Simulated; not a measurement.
**SrHg: what the functional changes**

How much do pressure and electronic structure of SrHg hang on the functional? The cell is held and solved under LDA, PBEsol, PBE. Some runs scale the volume too.

Program: an electronic-structure code. Level of theory: DFT, scalar-relativistic, functionals as named in each step. These are calculated values, not measurements.

## 1. The system as given

The structure is cubic, space group Pm-3m (No. 221). Conventional cell: a = 3.963 Å, b = 3.963 Å, c = 3.963 Å, α = 90.00°, β = 90.00°, γ = 90.00°. Around Sr (site symmetry m-3m) lie 8 Hg at 3.43 Å. Hg (site symmetry m-3m) is surrounded by 8 Sr at 3.43 Å.

As a file:

```cif
data_structure
_symmetry_space_group_name_H-M 'Pm-3m'
_symmetry_Int_Tables_number 221
_cell_length_a 3.9630
_cell_length_b 3.9630
_cell_length_c 3.9630
_cell_angle_alpha 90.000
_cell_angle_beta 90.000
_cell_angle_gamma 90.000
_cell_volume 62.24
loop_
_atom_site_label
_atom_site_type_symbol
_atom_site_symmetry_multiplicity
_atom_site_Wyckoff_symbol
_atom_site_fract_x
_atom_site_fract_y
_atom_site_fract_z
_atom_site_occupancy
Sr1 Sr 1 b 0.50000 0.50000 0.50000 1
Hg1 Hg 1 a 0.00000 0.00000 0.00000 1
```

The file gives the conventional cell by its symmetry; the runs use the cell typed in the input.

Atoms are numbered in the order of the input: Sr1, Hg2.

## 2. LDA, LAPW

The input, input.yaml:

```yaml
crystal:
  lattice:
    - [3.96299693, 0.0, 0.0]
    - [0.0, 3.96299693, 0.0]
    - [0.0, 0.0, 3.96299693]
  atoms:
    - { symbol: Sr, position: [0.5, 0.5, 0.5] }
    - { symbol: Hg, position: [0.0, 0.0, 0.0] }
kpoints:
  mp_grid: { grid: [9, 9, 9] }
  band_path:
    path:
      - [0.0, 0.0, 0.0]
      - [0.0, 0.5, 0.0]
      - [0.5, 0.5, 0.0]
      - [0.0, 0.0, 0.0]
      - [0.5, 0.5, 0.5]
      - [0.0, 0.5, 0.0]
      - [0.5, 0.5, 0.5]
      - [0.5, 0.5, 0.0]
    npoints: 5
scf:
  occupations: { method: fermi_dirac, width: 0.05 }
hamiltonian:
  xc: lda
  pseudopotentials: { kind: all_electron, lapw: { basis_error: 0.001 } }
output:
  forces: true
  stress: true
  eigenvalues: true
```

Started as:

```console
$ dft run input.yaml --threads 1 --pin off --max-ram 2048MiB --backend cpu --events-out ev --progress --plain --runs-dir out
```

The log of the run, cut to the lines that bear on the results:

```text
LAPW: plane waves up to 6.120 Å⁻¹, error target 1.0e-3 eV per atom; small_component_spin mean_spin; Sr in spheres of 1.611 Å, 26 of its electrons in bands, Dirac shells []; Hg in spheres of 1.821 Å, 34 of its electrons in bands, Dirac shells []
[...]
Pseudopotentials: kind: all_electron
Pseudopotential: Sr, LAPW, valence charge 26, Koelling and Harmon's equation, gaussian nucleus
Pseudopotential: Hg, LAPW, valence charge 34, Koelling and Harmon's equation, gaussian nucleus
Functional definition: SPW92
[...]
Crystal: 2 atoms, lattice volume = 62.240 Å³
Basis set: ecut = 142.7096957225347 eV, 251 PW (Γ), exchange–correlation at level 2
Bands: 36, of which v1, the nominal top of the filled ones, is band 30 counted from 1 (29 counted from 0)
Symmetry: 48 space group operations
Space group: Pm-3m (ITA 221), of the structure as read, at distance tolerance 4.0e-5 Å
k-points: 35 of 729
[...]
SCF iter   1: F=—  HF=-619959.790001 eV  |F-HF|=—  |Δ(HF+E_count)|=         —  Δρ=6.18e-3  dr2=2.22e-2  ethr=3.71e-5  ⟨swp⟩=3.1  Hψ=7982  notcnv=0
[...]
SCF iter  10: F=-619959.558735 eV  HF=-619959.558735 eV  |F-HF|=2.56e-9  |Δ(HF+E_count)|=   1.58e-7  Δρ=3.78e-6  dr2=7.85e-9  ethr=2.51e-10  ⟨swp⟩=2.2  Hψ=3905  notcnv=0
[...]
NSCF: frozen V_eff on 36 k-points
SCF converged after 10 iterations
Free energy (F): -619959.558735 eV
[...]
E sigma→0 (E₀):  -619959.554414 eV
Entropy (-TS):   -0.008642 eV (-4.321 meV/atom)
Fermi energy:    12.125662 eV
[...]
--- Forces (eV/Å), atoms counted from 1 ---
  atom   1  Sr     0.00000000     0.00000000     0.00000000
  atom   2  Hg    -0.00000000     0.00000000     0.00000000
[...]
--- Stress (GPa, compression-positive) ---
       -2.806130       0.000000       0.000000
        0.000000      -2.806130       0.000000
        0.000000       0.000000      -2.806130
  P = ⅓ Tr σ = -2.8061 GPa (-28.061 kbar)
--- Band table (eV; the first three rows and the last of 35) ---
[...]
```

Run time: 14 s. Hardware: 1 thread, shared host.

Result: pressure -2.81 GPa; no gap.

## 3. LDA, PAW

Changes to input.yaml since step 2:

```diff
@@ -25,3 +25,3 @@
   xc: lda
-  pseudopotentials: { kind: all_electron, lapw: { basis_error: 0.001 } }
+  pseudopotentials: { kind: paw }
 output:
@@ -30 +30,6 @@
   eigenvalues: true
+  efg: { contact_densities: true }
+  write_density: true
+  write_potential: true
+  elf: true
+  volumetric_format: npy
```

Started as:

```console
$ dft run input.yaml --threads 1 --pin off --max-ram 2048MiB --backend cpu --events-out ev --progress --plain --runs-dir out
```

The log of the run, cut to the lines that bear on the results:

```text
Sr, Hg: output.efg is read without spin–orbit coupling, which moves field gradients at and beside such atoms by some per cent and up to a factor of two; PAW files take it under magnetization.noncollinear and magnetization.spin_orbit
[...]
Pseudopotentials: kind: paw
Pseudopotential: Sr, paw, valence charge 10, recommended cutoff 420 eV (normal)
Pseudopotential: Hg, paw, valence charge 20, recommended cutoff 420 eV (normal)
[... 1 set-up line as earlier in the session ...]
[...]
Crystal: 2 atoms, lattice volume = 62.240 Å³
Basis set: ecut = 420 eV, 1213 PW (Γ)
Bands: 19, of which v1, the nominal top of the filled ones, is band 15 counted from 1 (14 counted from 0)
[... 2 set-up lines as earlier in the session ...]
k-points: 35 of 729
[...]
  atom   1  Sr     0.00000000    -0.00000000     0.00000000
  atom   2  Hg     0.00000000    -0.00000000     0.00000000
[...]
--- Stress (GPa, compression-positive) ---
       -2.805189      -0.000000       0.000000
       -0.000000      -2.805189       0.000000
        0.000000       0.000000      -2.805189
  P = ⅓ Tr σ = -2.8052 GPa (-28.052 kbar)
--- PAW observables at the nuclei: V_zz in 10²¹ V/m², potentials from the cell's mean, atoms counted from 1 ---
  atom   1  Sr V_zz =    -0.000000   η = 0.0000   by run symmetry: forbidden
            electrostatic potential = -5511.122230 V   contact ρ = 399278.623757 e/Å³
  atom   2  Hg V_zz =    -0.000000   η = 0.0000   by run symmetry: forbidden
            electrostatic potential = -16789.845446 V   contact ρ = 14075754.736857 e/Å³
--- Band table (eV; the first three rows and the last of 35) ---
  k-point 0: bands = ["-105.2791", "-53.5440", "-53.5440", "-53.5440", "-25.5634", "-7.5157", "-7.5157", "-7.5157", "2.8284", "2.8284", "3.1572", "3.1572", "3.1572", "3.3007", "11.7078", "11.7078", "14.1900", "14.1900", "14.1900"]
[...]
```

Run time: 6.1 s. Hardware: 1 thread, shared host.

Read from it: pressure -2.81 GPa; no gap.

## 4. LDA, LAPW, volume × 1.04

The input, input.yaml:

```yaml
crystal:
  lattice:
    - [4.0151476069, 0.0, 0.0]
    - [0.0, 4.0151476069, 0.0]
    - [0.0, 0.0, 4.0151476069]
  atoms:
    - { symbol: Sr, position: [0.5, 0.5, 0.5] }
    - { symbol: Hg, position: [0.0, 0.0, 0.0] }
kpoints:
  mp_grid: { grid: [9, 9, 9] }
scf:
  occupations: { method: fermi_dirac, width: 0.05 }
hamiltonian:
  xc: lda
  pseudopotentials: { kind: all_electron, lapw: { basis_error: 0.001 } }
output:
  forces: true
  stress: true
  eigenvalues: true
```

Started as:

```console
$ dft run input.yaml --threads 1 --pin off --max-ram 2048MiB --backend cpu --events-out ev --progress --plain --runs-dir out
```

The log of the run, cut to the lines that bear on the results:

```text
LAPW: plane waves up to 6.027 Å⁻¹, error target 1.0e-3 eV per atom; small_component_spin mean_spin; Sr in spheres of 1.633 Å, 26 of its electrons in bands, Dirac shells []; Hg in spheres of 1.844 Å, 34 of its electrons in bands, Dirac shells []
[...]
[... 4 set-up lines as earlier in the session ...]
[...]
Crystal: 2 atoms, lattice volume = 64.730 Å³
Basis set: ecut = 138.37742324156383 eV, 251 PW (Γ), exchange–correlation at level 2
Bands: 36, of which v1, the nominal top of the filled ones, is band 30 counted from 1 (29 counted from 0)
[... 2 set-up lines as earlier in the session ...]
k-points: 35 of 729
[...]
SCF iter   1: F=—  HF=-619959.714464 eV  |F-HF|=—  |Δ(HF+E_count)|=         —  Δρ=5.60e-3  dr2=1.77e-2  ethr=2.95e-5  ⟨swp⟩=3.2  Hψ=8010  notcnv=0
[...]
SCF iter  10: F=-619959.507732 eV  HF=-619959.507732 eV  |F-HF|=3.49e-10  |Δ(HF+E_count)|=   1.31e-7  Δρ=4.17e-6  dr2=1.05e-8  ethr=2.44e-10  ⟨swp⟩=2.3  Hψ=3909  notcnv=0
[...]
SCF converged after 10 iterations
Free energy (F): -619959.507732 eV
[...]
E sigma→0 (E₀):  -619959.503331 eV
Entropy (-TS):   -0.008801 eV (-4.401 meV/atom)
Fermi energy:    11.563236 eV
[...]
--- Forces (eV/Å), atoms counted from 1 ---
  atom   1  Sr     0.00000000    -0.00000000     0.00000000
  atom   2  Hg    -0.00000000    -0.00000000     0.00000000
[...]
--- Stress (GPa, compression-positive) ---
       -3.715701       0.000000       0.000000
        0.000000      -3.715701       0.000000
        0.000000       0.000000      -3.715701
  P = ⅓ Tr σ = -3.7157 GPa (-37.157 kbar)
--- Band table (eV; the first three rows and the last of 35) ---
[...]
```

Run time: 11 s. Hardware: 1 thread, shared host.

Result: pressure -3.72 GPa; no gap.

## 5. LDA, PAW, volume × 1.04

Changes to input.yaml since step 4:

```diff
@@ -14,3 +14,3 @@
   xc: lda
-  pseudopotentials: { kind: all_electron, lapw: { basis_error: 0.001 } }
+  pseudopotentials: { kind: paw }
 output:
@@ -19 +19,6 @@
   eigenvalues: true
+  efg: { contact_densities: true }
+  write_density: true
+  write_potential: true
+  elf: true
+  volumetric_format: npy
```

Started as:

```console
$ dft run input.yaml --threads 1 --pin off --max-ram 2048MiB --backend cpu --events-out ev --progress --plain --runs-dir out
```

The log of the run, cut to the lines that bear on the results:

```text
Sr, Hg: output.efg is read without spin–orbit coupling, which moves field gradients at and beside such atoms by some per cent and up to a factor of two; PAW files take it under magnetization.noncollinear and magnetization.spin_orbit
[...]
[... 4 set-up lines as earlier in the session ...]
[...]
Crystal: 2 atoms, lattice volume = 64.730 Å³
Basis set: ecut = 420 eV, 1309 PW (Γ)
Bands: 19, of which v1, the nominal top of the filled ones, is band 15 counted from 1 (14 counted from 0)
[... 2 set-up lines as earlier in the session ...]
k-points: 35 of 729
[...]
  atom   1  Sr     0.00000000    -0.00000000     0.00000000
  atom   2  Hg     0.00000000     0.00000000    -0.00000000
[...]
--- Stress (GPa, compression-positive) ---
       -3.714135       0.000000       0.000000
        0.000000      -3.714135       0.000000
        0.000000       0.000000      -3.714135
  P = ⅓ Tr σ = -3.7141 GPa (-37.141 kbar)
--- PAW observables at the nuclei: V_zz in 10²¹ V/m², potentials from the cell's mean, atoms counted from 1 ---
  atom   1  Sr V_zz =    +0.000000   η = 0.0000   by run symmetry: forbidden
            electrostatic potential = -5510.429983 V   contact ρ = 399278.266974 e/Å³
  atom   2  Hg V_zz =    -0.000000   η = 0.0000   by run symmetry: forbidden
            electrostatic potential = -16789.325011 V   contact ρ = 14075747.816417 e/Å³
--- Band table (eV; the first three rows and the last of 35) ---
  k-point 0: bands = ["-105.7159", "-53.9814", "-53.9814", "-53.9814", "-26.1495", "-8.1016", "-8.1016", "-8.1016", "2.4246", "2.4246", "2.7193", "2.7193", "2.7193", "2.9532", "11.2002", "11.2002", "13.5678", "13.5678", "13.5678"]
[...]
```

Wall time 5.1 s (1 thread, shared host).

Result: pressure -3.71 GPa; no gap.

## 6. PBEsol, LAPW

The input, input.yaml:

```yaml
crystal:
  lattice:
    - [3.96299693, 0.0, 0.0]
    - [0.0, 3.96299693, 0.0]
    - [0.0, 0.0, 3.96299693]
  atoms:
    - { symbol: Sr, position: [0.5, 0.5, 0.5] }
    - { symbol: Hg, position: [0.0, 0.0, 0.0] }
kpoints:
  mp_grid: { grid: [9, 9, 9] }
  band_path:
    path:
      - [0.0, 0.0, 0.0]
      - [0.0, 0.5, 0.0]
      - [0.5, 0.5, 0.0]
      - [0.0, 0.0, 0.0]
      - [0.5, 0.5, 0.5]
      - [0.0, 0.5, 0.0]
      - [0.5, 0.5, 0.5]
      - [0.5, 0.5, 0.0]
    npoints: 5
scf:
  occupations: { method: fermi_dirac, width: 0.05 }
hamiltonian:
  xc: pbesol
  pseudopotentials: { kind: all_electron, lapw: { basis_error: 0.001 } }
output:
  forces: true
  stress: true
  eigenvalues: true
```

Started as:

```console
$ dft run input.yaml --threads 1 --pin off --max-ram 2048MiB --backend cpu --events-out ev --progress --plain --runs-dir out
```

The log of the run, cut to the lines that bear on the results:

```text
LAPW: plane waves up to 6.129 Å⁻¹, error target 1.0e-3 eV per atom; small_component_spin mean_spin; Sr in spheres of 1.614 Å, 26 of its electrons in bands, Dirac shells []; Hg in spheres of 1.818 Å, 34 of its electrons in bands, Dirac shells []
[...]
[... 3 set-up lines as earlier in the session ...]
Functional definition: PBEsol
[...]
Crystal: 2 atoms, lattice volume = 62.240 Å³
Basis set: ecut = 143.1050788242319 eV, 251 PW (Γ), exchange–correlation at level 2
Bands: 36, of which v1, the nominal top of the filled ones, is band 30 counted from 1 (29 counted from 0)
[... 2 set-up lines as earlier in the session ...]
k-points: 35 of 729
[...]
SCF iter   1: F=—  HF=-620152.955743 eV  |F-HF|=—  |Δ(HF+E_count)|=         —  Δρ=6.92e-3  dr2=3.28e-2  ethr=5.48e-5  ⟨swp⟩=3.1  Hψ=7905  notcnv=0
[...]
SCF iter  10: F=-620152.704492 eV  HF=-620152.704492 eV  |F-HF|=5.82e-9  |Δ(HF+E_count)|=   2.17e-7  Δρ=4.19e-6  dr2=1.18e-8  ethr=3.73e-10  ⟨swp⟩=2.1  Hψ=3900  notcnv=0
[...]
NSCF: frozen V_eff on 36 k-points
SCF converged after 10 iterations
Free energy (F): -620152.704492 eV
[...]
E sigma→0 (E₀):  -620152.700255 eV
Entropy (-TS):   -0.008473 eV (-4.237 meV/atom)
Fermi energy:    12.296810 eV
[...]
--- Forces (eV/Å), atoms counted from 1 ---
  atom   1  Sr     0.00000000    -0.00000000     0.00000000
  atom   2  Hg    -0.00000000    -0.00000000     0.00000000
[...]
--- Stress (GPa, compression-positive) ---
       -1.093144       0.000000       0.000000
        0.000000      -1.093144       0.000000
        0.000000       0.000000      -1.093144
  P = ⅓ Tr σ = -1.0931 GPa (-10.931 kbar)
--- Band table (eV; the first three rows and the last of 35) ---
[...]
```

Wall time 14 s (1 thread, shared host).

Read from it: pressure -1.09 GPa; no gap.

## 7. PBEsol, PAW

Changes to input.yaml since step 6:

```diff
@@ -25,3 +25,3 @@
   xc: pbesol
-  pseudopotentials: { kind: all_electron, lapw: { basis_error: 0.001 } }
+  pseudopotentials: { kind: paw }
 output:
@@ -30 +30,6 @@
   eigenvalues: true
+  efg: { contact_densities: true }
+  write_density: true
+  write_potential: true
+  elf: true
+  volumetric_format: npy
```

Started as:

```console
$ dft run input.yaml --threads 1 --pin off --max-ram 2048MiB --backend cpu --events-out ev --progress --plain --runs-dir out
```

The log of the run, cut to the lines that bear on the results:

```text
Sr, Hg: output.efg is read without spin–orbit coupling, which moves field gradients at and beside such atoms by some per cent and up to a factor of two; PAW files take it under magnetization.noncollinear and magnetization.spin_orbit
[...]
[... 4 set-up lines as earlier in the session ...]
[...]
Crystal: 2 atoms, lattice volume = 62.240 Å³
Basis set: ecut = 420 eV, 1213 PW (Γ), exchange–correlation on 54×54×54 points (8 copies of the dense FFT grid, shifted against one another)
Bands: 19, of which v1, the nominal top of the filled ones, is band 15 counted from 1 (14 counted from 0)
[... 2 set-up lines as earlier in the session ...]
k-points: 35 of 729
[...]
  atom   1  Sr     0.00000000    -0.00000000     0.00000000
  atom   2  Hg    -0.00000000    -0.00000000    -0.00000000
[...]
--- Stress (GPa, compression-positive) ---
       -1.091617      -0.000000      -0.000000
        0.000000      -1.091617       0.000000
        0.000000       0.000000      -1.091617
  P = ⅓ Tr σ = -1.0916 GPa (-10.916 kbar)
--- PAW observables at the nuclei: V_zz in 10²¹ V/m², potentials from the cell's mean, atoms counted from 1 ---
  atom   1  Sr V_zz =    -0.000000   η = 0.0000   by run symmetry: forbidden
            electrostatic potential = -5510.854730 V   contact ρ = 400394.877743 e/Å³
  atom   2  Hg V_zz =    -0.000000   η = 0.0000   by run symmetry: forbidden
            electrostatic potential = -16789.737689 V   contact ρ = 14111940.268850 e/Å³
--- Band table (eV; the first three rows and the last of 35) ---
  k-point 0: bands = ["-104.9780", "-53.3388", "-53.3388", "-53.3388", "-25.3913", "-7.3401", "-7.3401", "-7.3401", "3.0000", "3.0000", "3.3313", "3.3313", "3.3313", "3.5044", "11.8998", "11.8998", "14.3899", "14.3899", "14.3899"]
[...]
```

Run time: 6.8 s. Hardware: 1 thread, shared host.

Result: pressure -1.09 GPa; no gap.

## 8. PBE, LAPW

Changes to input.yaml since step 7:

```diff
@@ -24,4 +24,4 @@
 hamiltonian:
-  xc: pbesol
-  pseudopotentials: { kind: paw }
+  xc: pbe
+  pseudopotentials: { kind: all_electron, lapw: { basis_error: 0.001 } }
 output:
@@ -30,6 +30 @@
   eigenvalues: true
-  efg: { contact_densities: true }
-  write_density: true
-  write_potential: true
-  elf: true
-  volumetric_format: npy
```

Started as:

```console
$ dft run input.yaml --threads 1 --pin off --max-ram 2048MiB --backend cpu --events-out ev --progress --plain --runs-dir out
```

The log of the run, cut to the lines that bear on the results:

```text
LAPW: plane waves up to 6.134 Å⁻¹, error target 1.0e-3 eV per atom; small_component_spin mean_spin; Sr in spheres of 1.614 Å, 26 of its electrons in bands, Dirac shells []; Hg in spheres of 1.818 Å, 34 of its electrons in bands, Dirac shells []
[...]
[... 3 set-up lines as earlier in the session ...]
Functional definition: PBE
[...]
Crystal: 2 atoms, lattice volume = 62.240 Å³
Basis set: ecut = 143.37462710304752 eV, 251 PW (Γ), exchange–correlation at level 2
Bands: 36, of which v1, the nominal top of the filled ones, is band 30 counted from 1 (29 counted from 0)
[... 2 set-up lines as earlier in the session ...]
k-points: 35 of 729
[...]
SCF iter   1: F=—  HF=-620350.251099 eV  |F-HF|=—  |Δ(HF+E_count)|=         —  Δρ=6.40e-3  dr2=2.66e-2  ethr=4.44e-5  ⟨swp⟩=3.1  Hψ=7938  notcnv=0
[...]
SCF iter  10: F=-620350.038547 eV  HF=-620350.038548 eV  |F-HF|=4.07e-9  |Δ(HF+E_count)|=   1.95e-7  Δρ=3.84e-6  dr2=8.26e-9  ethr=3.89e-10  ⟨swp⟩=2.9  Hψ=3940  notcnv=0
[...]
NSCF: frozen V_eff on 36 k-points
SCF converged after 10 iterations
Free energy (F): -620350.038547 eV
[...]
E sigma→0 (E₀):  -620350.034266 eV
Entropy (-TS):   -0.008563 eV (-4.281 meV/atom)
Fermi energy:    12.476973 eV
[...]
--- Forces (eV/Å), atoms counted from 1 ---
  atom   1  Sr     0.00000000     0.00000000    -0.00000000
  atom   2  Hg    -0.00000000     0.00000000    -0.00000000
[...]
--- Stress (GPa, compression-positive) ---
        1.123210      -0.000000       0.000000
       -0.000000       1.123210       0.000000
        0.000000       0.000000       1.123210
  P = ⅓ Tr σ = 1.1232 GPa (11.232 kbar)
--- Band table (eV; the first three rows and the last of 35) ---
[...]
```

Wall time 14 s (1 thread, shared host).

In short: pressure 1.12 GPa; no gap.

## 9. PBE, PAW

Changes to input.yaml since step 8:

```diff
@@ -25,3 +25,3 @@
   xc: pbe
-  pseudopotentials: { kind: all_electron, lapw: { basis_error: 0.001 } }
+  pseudopotentials: { kind: paw }
 output:
@@ -30 +30,6 @@
   eigenvalues: true
+  efg: { contact_densities: true }
+  write_density: true
+  write_potential: true
+  elf: true
+  volumetric_format: npy
```

Started as:

```console
$ dft run input.yaml --threads 1 --pin off --max-ram 2048MiB --backend cpu --events-out ev --progress --plain --runs-dir out
```

The log of the run, cut to the lines that bear on the results:

```text
Sr, Hg: output.efg is read without spin–orbit coupling, which moves field gradients at and beside such atoms by some per cent and up to a factor of two; PAW files take it under magnetization.noncollinear and magnetization.spin_orbit
[...]
[... 4 set-up lines as earlier in the session ...]
[...]
Crystal: 2 atoms, lattice volume = 62.240 Å³
Basis set: ecut = 420 eV, 1213 PW (Γ), exchange–correlation on 54×54×54 points (8 copies of the dense FFT grid, shifted against one another)
Bands: 19, of which v1, the nominal top of the filled ones, is band 15 counted from 1 (14 counted from 0)
[... 2 set-up lines as earlier in the session ...]
k-points: 35 of 729
[...]
  atom   1  Sr     0.00000000     0.00000000    -0.00000000
  atom   2  Hg    -0.00000000    -0.00000000    -0.00000000
[...]
--- Stress (GPa, compression-positive) ---
        1.125537      -0.000000       0.000000
        0.000000       1.125537       0.000000
       -0.000000       0.000000       1.125537
  P = ⅓ Tr σ = 1.1255 GPa (11.255 kbar)
--- PAW observables at the nuclei: V_zz in 10²¹ V/m², potentials from the cell's mean, atoms counted from 1 ---
  atom   1  Sr V_zz =    +0.000000   η = 0.0000   by run symmetry: forbidden
            electrostatic potential = -5510.853782 V   contact ρ = 401077.991336 e/Å³
  atom   2  Hg V_zz =    +0.000000   η = 0.0000   by run symmetry: forbidden
            electrostatic potential = -16789.807197 V   contact ρ = 14129656.018047 e/Å³
--- Band table (eV; the first three rows and the last of 35) ---
  k-point 0: bands = ["-104.7831", "-53.1997", "-53.1997", "-53.1997", "-25.3485", "-7.2837", "-7.2837", "-7.2837", "3.1332", "3.1332", "3.4617", "3.4617", "3.4617", "3.6937", "12.0728", "12.0728", "14.5786", "14.5786", "14.5786"]
[...]
```

It took 6 s on 1 thread, shared host.

In short: pressure 1.13 GPa; no gap.

## 10. Functionals side by side

| run | pressure (GPa) | SCF cycles, all passes |
| --- | --- | --- |
| LDA, LAPW | -2.81 | 10 |
| LDA, PAW | -2.81 | 7 |
| LDA, LAPW, volume × 1.04 | -3.72 | 10 |
| LDA, PAW, volume × 1.04 | -3.71 | 7 |
| PBEsol, LAPW | -1.09 | 10 |
| PBEsol, PAW | -1.09 | 8 |
| PBE, LAPW | 1.12 | 10 |
| PBE, PAW | 1.13 | 7 |

## 11. Results

| quantity | value |
| --- | --- |
| pressure, LDA (LAPW) | -2.81 GPa |
| pressure, PBEsol (LAPW) | -1.09 GPa |
| pressure, PBE (LAPW) | 1.12 GPa |
| pressure, LDA, LAPW, volume × 1.04 | -3.72 GPa |

LAPW pressures run LDA (-2.8 GPa) < PBEsol (-1.1 GPa) < PBE (1.1 GPa); a lower pressure means a smaller equilibrium volume. Over the pairs set side by side here (LDA, LDA, PBEsol, PBE), PAW stays within 0.01 GPa of LAPW. Spin-orbit coupling is left out, though the cell holds Hg; in elements this heavy it can shift bands and gaps by tenths of an eV.
